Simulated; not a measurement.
Molecular dynamics of Ag2SnHgSe4

input.yaml

```yaml
accuracy: low
crystal:
  lattice:
    - [8.461, 0.0, 0.0]
    - [0.0, 7.34, 0.0]
    - [0.0, 0.0, 6.9901]
  atoms:
    - { symbol: Ag, position: [0.2505, 0.1579, 0.502] }
    - { symbol: Ag, position: [0.2495, 0.8421, 0.002] }
    - { symbol: Ag, position: [0.7495, 0.1579, 0.502] }
    - { symbol: Ag, position: [0.7505, 0.8421, 0.002] }
    - { symbol: Sn, position: [0.0, 0.339, 0.03] }
    - { symbol: Sn, position: [0.5, 0.661, 0.53] }
    - { symbol: Hg, position: [0.0, 0.6398, 0.53] }
    - { symbol: Hg, position: [0.5, 0.3602, 0.03] }
    - { symbol: Se, position: [0.0, 0.637, 0.148] }
    - { symbol: Se, position: [0.5, 0.363, 0.648] }
    - { symbol: Se, position: [0.256, 0.178, 0.13] }
    - { symbol: Se, position: [0.244, 0.822, 0.63] }
    - { symbol: Se, position: [0.744, 0.178, 0.13] }
    - { symbol: Se, position: [0.756, 0.822, 0.63] }
    - { symbol: Se, position: [0.0, 0.32, 0.663] }
    - { symbol: Se, position: [0.5, 0.68, 0.163] }
basis:
  ecutwfc: 420.0
kpoints:
  mp_grid: { grid: [1, 1, 1] }
hamiltonian:
  xc: pbesol
scf:
  occupations: { method: fermi_dirac, width: 0.05 }
  lower_state_search: "off"
md:
  timestep: 4.5
  n_steps: 400
  ensemble: nvt_nose_hoover
  temperature: 700.0
  initial_velocities: maxwell_boltzmann
  seed: 766557
  nose_hoover: { tau: 100.0, chain_length: 5 }
```

Command:

```bash
$ dft run input.yaml --threads 2 --pin off --max-ram 5120MiB --backend cpu --events-out ev --progress --plain --runs-dir out
```

It starts from an unrelaxed structure (largest force component 3.11 eV/Å).

Output, in part (step lines):

```
md step     0: t =     0.00 fs  T =   700.0 K  F+E_penalty+E_count = -112718.93354181 eV  E_kin = 1.357230 eV  conserved = -112717.57631182 eV  (17 SCF iters)
md step     1: t =     4.50 fs  T =   699.1 K  F+E_penalty+E_count = -112718.93274701 eV  E_kin = 1.355570 eV  conserved = -112717.57717755 eV  (13 SCF iters)
md step     2: t =     9.00 fs  T =   718.9 K  F+E_penalty+E_count = -112718.97261758 eV  E_kin = 1.393947 eV  conserved = -112717.57865834 eV  (13 SCF iters)
md step     3: t =    13.50 fs  T =   747.7 K  F+E_penalty+E_count = -112719.03006738 eV  E_kin = 1.449805 eV  conserved = -112717.58007009 eV  (13 SCF iters)
md step     4: t =    18.00 fs  T =   773.9 K  F+E_penalty+E_count = -112719.08230028 eV  E_kin = 1.500579 eV  conserved = -112717.58093400 eV  (13 SCF iters)
md step     5: t =    22.50 fs  T =   789.6 K  F+E_penalty+E_count = -112719.11421670 eV  E_kin = 1.531037 eV  conserved = -112717.58113613 eV  (9 SCF iters)
md step     6: t =    27.00 fs  T =   792.0 K  F+E_penalty+E_count = -112719.12058185 eV  E_kin = 1.535635 eV  conserved = -112717.58083749 eV  (6 SCF iters)
md step     7: t =    31.50 fs  T =   782.3 K  F+E_penalty+E_count = -112719.10403365 eV  E_kin = 1.516746 eV  conserved = -112717.58029192 eV  (5 SCF iters)
[... lines left out ...]
md step   399: t =  1795.50 fs  T =   908.3 K  F+E_penalty+E_count = -112720.12698123 eV  E_kin = 1.761053 eV  conserved = -112717.58083408 eV  (4 SCF iters)
md step   400: t =  1800.00 fs  T =   897.5 K  F+E_penalty+E_count = -112720.12108998 eV  E_kin = 1.740132 eV  conserved = -112717.58091804 eV  (9 SCF iters)
```

The steps, from the saved trajectory:

```tsv
time (fs)	T (K)	potential energy less start (eV)	conserved less start (meV/atom)
0	700	0.000	0.00
58.5	667	0.029	-0.13
117	660	-0.003	-0.15
175.5	880	-0.515	-0.27
234	750	-0.669	-0.27
292.5	602	-0.730	-0.20
351	635	-0.994	-0.24
409.5	584	-0.964	-0.28
468	580	-0.879	-0.23
526.5	731	-0.878	-0.21
585	983	-0.828	-0.22
643.5	795	-0.175	-0.12
702	739	0.045	-0.12
760.5	807	-0.088	-0.18
819	1022	-0.772	-0.23
877.5	659	-0.784	-0.20
936	539	-0.767	-0.20
994.5	719	-1.142	-0.26
1053	675	-1.065	-0.23
1111.5	612	-0.900	-0.17
1170	796	-1.099	-0.22
1228.5	726	-0.787	-0.20
1287	685	-0.442	-0.15
1345.5	777	-0.346	-0.19
1404	916	-0.418	-0.17
1462.5	901	-0.499	-0.12
1521	694	-0.578	-0.17
1579.5	653	-0.800	-0.21
1638	567	-0.690	-0.35
1696.5	701	-0.846	-0.22
1755	816	-0.970	-0.20
```

All steps were run. The conserved energy stayed within 0.36 meV per atom of its start (net change -0.29 meV per atom), so the integration is sound. A run of 1.8 ps of so small a system gives no equilibrium averages. Limits of this set-up: coarse k mesh, low accuracy level.

Mean squared displacements from the first frame to the last, about the centre of mass: Ag 3.42 Å², Sn 1.42 Å², Hg 0.56 Å², Se 1.58 Å².

Last frame:

```xyz
16
Lattice="8.4610 0.0000 0.0000 0.0000 7.3400 0.0000 0.0000 0.0000 6.9901" Properties=species:S:1:pos:R:3
Ag 1.590 2.115 3.024
Ag 2.389 5.270 0.847
Ag 4.465 0.847 3.171
Ag 7.106 3.927 1.149
Sn 0.611 2.033 -0.857
Sn 4.206 5.608 4.452
Hg -0.048 4.750 3.710
Hg 4.329 3.189 1.110
Se 0.411 4.716 -0.583
Se 3.826 2.859 4.535
Se 2.785 1.164 0.774
Se 1.799 6.441 3.158
Se 6.957 0.871 0.231
Se 6.549 6.689 5.383
Se -1.254 2.458 3.336
Se 5.175 5.630 1.741
```

The run took 7.2 min on 2 threads of Intel(R) Xeon(R) 6975P-C (Granite Rapids), on a shared host, peak memory 0.73 GiB.
